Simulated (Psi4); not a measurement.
**A workflow on AsH3 (arsine)**

We compute a geometry optimisation (CAM-B3LYP/pcseg-1), then the harmonic vibrations of AsH3 (arsine). The job is set up through an ASE script.

The results are computed with Psi4 1.11.

**Experimental background.**

From NIST CCCBDB, for the gas: dipole moment 0.2 D.

How close the calculation comes is told at the end.

**1. Starting point**

The species is AsH3 (4 atoms), typed as a singlet with charge 0. SMILES: `[AsH3]`. The shape was changed from the relaxed one by the stated rule. The run starts from this shape.

Bond lengths: As1–H2 1.530 Å, As1–H3 1.622 Å, As1–H4 1.475 Å. Angles: H2–As1–H3 92.4°, H2–As1–H4 94.2°, H3–As1–H4 95.2°.

**2. A geometry optimisation at CAM-B3LYP/pcseg-1 (density fitting) (run 1)**

run_ase.py reads:

```python
import numpy as np
from ase.calculators.psi4 import Psi4
from ase import Atoms
from ase.optimize import BFGSLineSearch

atoms = Atoms(['As', 'H', 'H', 'H'], positions=[
    [-0.157311, 0.499909, -0.358658],
    [0.383805, 0.625321, 1.066812],
    [-1.136297, -0.727133, 0.049158],
    [0.948321, -0.359869, -0.819813],
])
calc = Psi4(atoms=atoms, method='cam-b3lyp', basis='pcseg-1', memory='1600MB', num_threads=1, charge=0, multiplicity=1, label='ash3')
atoms.calc = calc

opt = BFGSLineSearch(atoms)
done = opt.run(fmax=0.01, steps=40)
print('converged:', done)
for s, p in zip(atoms.symbols, atoms.positions):
    print(f'{s:2s} {p[0]:12.6f} {p[1]:12.6f} {p[2]:12.6f}')
```

Launch:

```console
$ python run_ase.py
```

ash3.dat:

```text
gradient() will perform analytic gradient computation.

   => Loading Basis Set <=

    Name: PCSEG-1
    Role: ORBITAL
    Keyword: BASIS

         ---------------------------------------------------------
                                   SCF
                              RKS Reference
                        1 Threads,   1525 MiB Core
         ---------------------------------------------------------

  ==> Geometry <==

    Molecular point group: c1
    Full point group: C1

    Geometry (in Angstrom), charge = 0, multiplicity = 1:

       Center              X                  Y                   Z               Mass
    ------------   -----------------  -----------------  -----------------  -----------------
         AS          -0.011062649964     0.025546668150    -0.016994607865    74.921594570000
         H            0.567034689448     0.135223558810     1.386901296238     1.007825032230
         H           -0.875490356839    -1.168843222875     0.362279430543     1.007825032230
         H            1.130851766875    -0.865516646841    -0.485803573386     1.007825032230

  Running in c1 symmetry.

  Rotational constants: A =      3.75749  B =      3.75249  C =      3.46204 [cm^-1]
  Rotational constants: A = 112646.79931  B = 112496.92994  C = 103789.43046 [MHz]
  Nuclear repulsion =   35.135443284080594

[... 78 lines left out ...]
    Weights Tolerance      =       1.00E-15
[... 58 lines left out ...]
   @DF-RKS iter   1: -2236.98295958880453   -2.70737e+00   2.46534e-02 ADIIS/DIIS
[... 2 lines left out ...]
   @DF-RKS iter   4: -2237.53056696681506   -7.60953e-04   6.76195e-05 DIIS
[... 2 lines left out ...]
   @DF-RKS iter   7: -2237.53057587651710   -1.66292e-08   4.26305e-07 DIIS
[... 2 lines left out ...]
  Energy and wave function converged.
[... 36 lines left out ...]
    Nuclear Repulsion Energy =             35.1354432840805941
[... 2 lines left out ...]
    DFT Exchange-Correlation Energy =     -65.6718640078927649
[... 2 lines left out ...]
    Total Energy =                      -2237.5305758770541615
[... 16 lines left out ...]
 Dipole Z            :         -1.2355094            1.3276367            0.0921274
[... 64 lines left out ...]
   => Composite Functional: CAM-B3LYP <=

    CAM-B3LYP Hyb-GGA Exchange-Correlation Functional

    Deriv               =              1
    GGA                 =           TRUE
    Meta                =          FALSE

    Exchange Hybrid     =           TRUE
    MP2 Hybrid          =          FALSE

   => Exchange Functionals <=

    0.3500         Becke 88 [omega = 0.3300]
    0.4600   Short-range recipe for B88 functional - erf [omega = 0.3300]

   => Exact (HF) Exchange <=

    0.4600            HF,LR [omega = 0.3300]
    0.1900               HF

   => Correlation Functionals <=

    0.1900   Vosko, Wilk & Nusair (VWN5)
    0.8100   Lee, Yang & Parr

   => LibXC Density Thresholds  <==

    XC_HYB_GGA_XC_CAM_B3LYP:  1.00E-14

   => Molecular Quadrature <=

    Radial Scheme          =       TREUTLER
    Pruning Scheme         =           NONE
    Nuclear Scheme         =       TREUTLER

    Blocking Scheme        =         OCTREE
    BS radius alpha        =              1
    Pruning alpha          =              1
    Radial Points          =             75
    Spherical Points       =            302
    Total Points           =          86884
    Total Blocks           =            699
    Max Points             =            256
    Max Functions          =             42
    Weights Tolerance      =       1.00E-15

  -Total Gradient:
     Atom            X                  Y                   Z
    ------   -----------------  -----------------  -----------------
       1       -0.000084021018     0.000062053948    -0.000048312360
       2        0.000027119892    -0.000104217427    -0.000092228485
       3        0.000012895069     0.000019843700     0.000043311456
       4        0.000045544885     0.000019861620     0.000097610391

	total time  =          1 seconds =       0.02 minutes
```

On the terminal:

```text
Step[ FC]     Time          Energy          fmax
BFGSLineSearch:    0[  0] 18:30:13   -60886.200266       1.8354
BFGSLineSearch:    1[  2] 18:30:19   -60886.296683       0.3622
BFGSLineSearch:    2[  4] 18:30:25   -60886.302775       0.2358
BFGSLineSearch:    3[  5] 18:30:28   -60886.308013       0.0587
BFGSLineSearch:    4[  7] 18:30:34   -60886.308167       0.0271
BFGSLineSearch:    5[  8] 18:30:37   -60886.308242       0.0073
converged: True
As    -0.204267     0.503527    -0.344215
H      0.373830     0.613204     1.059681
H     -1.068695    -0.690863     0.035059
H      0.937648    -0.387536    -0.813024
```

Run time: 27 s. Hardware: 1 thread of Intel Xeon 6975P-C (Granite Rapids), shared host; peak memory 0.55 GiB.

Steps, from the record of the run:

```
step  energy from the first frame kept (eV)  largest force (eV/Å)
   0                                 0.0000                1.8354
   1                                 0.5450                5.9439
   2                                -0.0964                0.3622
   3                                -0.0863                0.9763
   4                                -0.1025                0.2358
   5                                -0.1077                0.0587
   6                                -0.1073                0.1731
   7                                -0.1079                0.0271
   8                                -0.1080                0.0073
```

After the run. Bond lengths: As1–H2 1.522 Å, As1–H3 1.522 Å, As1–H4 1.522 Å. Angles: H2–As1–H3 92.4°, H2–As1–H4 92.4°, H3–As1–H4 92.5°.

**3. The harmonic vibrations at CAM-B3LYP/pcseg-1 (density fitting) (run 2)**

run_ase.py reads:

```python
import numpy as np
from ase.calculators.psi4 import Psi4
from ase import Atoms
from ase.vibrations import Vibrations

atoms = Atoms(['As', 'H', 'H', 'H'], positions=[
    [-0.159740, 0.500095, -0.357911],
    [0.418358, 0.609772, 1.045985],
    [-1.024167, -0.694295, 0.021363],
    [0.982175, -0.390969, -0.826720],
])
calc = Psi4(atoms=atoms, method='cam-b3lyp', basis='pcseg-1', memory='1600MB', num_threads=1, charge=0, multiplicity=1, label='psi4-calc')
atoms.calc = calc

vib = Vibrations(atoms, delta=0.01)
vib.run()
vib.summary()
```

Launch:

```console
$ python run_ase.py
```

psi4-calc.dat:

```text
gradient() will perform analytic gradient computation.

   => Loading Basis Set <=

    Name: PCSEG-1
    Role: ORBITAL
    Keyword: BASIS

         ---------------------------------------------------------
                                   SCF
                              RKS Reference
                        1 Threads,   1525 MiB Core
         ---------------------------------------------------------

  ==> Geometry <==

    Molecular point group: c1
    Full point group: C1

    Geometry (in Angstrom), charge = 0, multiplicity = 1:

       Center              X                  Y                   Z               Mass
    ------------   -----------------  -----------------  -----------------  -----------------
         AS          -0.011062675185     0.025546677002    -0.017123907557    74.921594570000
         H            0.567035324815     0.135223677002     1.386772092443     1.007825032230
         H           -0.875489675185    -1.168843322998     0.362150092443     1.007825032230
         H            1.130852324815    -0.865517322998    -0.475932907557     1.007825032230

  Running in c1 symmetry.

  Rotational constants: A =      3.76621  B =      3.74488  C =      3.47498 [cm^-1]
  Rotational constants: A = 112908.23134  B = 112268.63426  C = 104177.25926 [MHz]
  Nuclear repulsion =   35.159817739205863

[... 134 lines left out ...]
                           Total Energy        Delta E     RMS |[F,P]|
[... 3 lines left out ...]
   @DF-RKS iter   2: -2237.32356403311860   -3.40255e-01   1.60406e-02 ADIIS/DIIS
[... 2 lines left out ...]
   @DF-RKS iter   5: -2237.53056895177178   -8.41009e-06   1.53862e-05 DIIS
[... 2 lines left out ...]
   @DF-RKS iter   8: -2237.53056964568577   -5.42968e-10   6.42312e-08 DIIS
[... 2 lines left out ...]
  Energy and wave function converged.
[... 36 lines left out ...]
    Nuclear Repulsion Energy =             35.1598177392058631
[... 2 lines left out ...]
    DFT Exchange-Correlation Energy =     -65.6724766477549053
[... 2 lines left out ...]
    Total Energy =                      -2237.5305696456935038
[... 16 lines left out ...]
 Dipole Z            :         -1.2463785            1.3377377            0.0913592
[... 64 lines left out ...]
   => Composite Functional: CAM-B3LYP <=

    CAM-B3LYP Hyb-GGA Exchange-Correlation Functional

    Deriv               =              1
    GGA                 =           TRUE
    Meta                =          FALSE

    Exchange Hybrid     =           TRUE
    MP2 Hybrid          =          FALSE

   => Exchange Functionals <=

    0.3500         Becke 88 [omega = 0.3300]
    0.4600   Short-range recipe for B88 functional - erf [omega = 0.3300]

   => Exact (HF) Exchange <=

    0.4600            HF,LR [omega = 0.3300]
    0.1900               HF

   => Correlation Functionals <=

    0.1900   Vosko, Wilk & Nusair (VWN5)
    0.8100   Lee, Yang & Parr

   => LibXC Density Thresholds  <==

    XC_HYB_GGA_XC_CAM_B3LYP:  1.00E-14

   => Molecular Quadrature <=

    Radial Scheme          =       TREUTLER
    Pruning Scheme         =           NONE
    Nuclear Scheme         =       TREUTLER

    Blocking Scheme        =         OCTREE
    BS radius alpha        =              1
    Pruning alpha          =              1
    Radial Points          =             75
    Spherical Points       =            302
    Total Points           =          86934
    Total Blocks           =            703
    Max Points             =            254
    Max Functions          =             42
    Weights Tolerance      =       1.00E-15

  -Total Gradient:
     Atom            X                  Y                   Z
    ------   -----------------  -----------------  -----------------
       1        0.000358536118    -0.000324402107    -0.000544687428
       2        0.000279627740    -0.000297925492    -0.000230606076
       3        0.000081951966    -0.000018564940     0.000000170153
       4       -0.000720826733     0.000636501354     0.000775711398

	total time  =          0 seconds =       0.00 minutes
```

On the terminal:

```text
---------------------
  #    meV     cm^-1
---------------------
  0    8.1i     65.3i
  1    1.4i     11.2i
  2    0.7i      5.9i
  3    0.3       2.7
  4    3.6      29.4
  5    5.6      45.0
  6  117.3     946.0
  7  128.7    1038.2
  8  128.8    1038.6
  9  275.3    2220.4
 10  276.7    2232.0
 11  276.8    2232.7
---------------------
Zero-point energy: 0.607 eV
```

It took 50 s on 1 thread of Intel Xeon 6975P-C (Granite Rapids), shared host; peak memory 0.66 GiB.

**4. Results**

```
                                         quantity           value
run 1, CAM-B3LYP/pcseg-1: total energy at the end  -2237.53058 Eh
          run 1, CAM-B3LYP/pcseg-1: dipole moment          0.45 D
            run 1, CAM-B3LYP/pcseg-1: HOMO energy        -9.09 eV
            run 1, CAM-B3LYP/pcseg-1: LUMO energy         1.91 eV
          run 1, CAM-B3LYP/pcseg-1: HOMO–LUMO gap        11.00 eV
```

In words: The measured dipole moment is 0.20 D (NIST CCCBDB); the computed value is 0.25 D (125 %) too high.
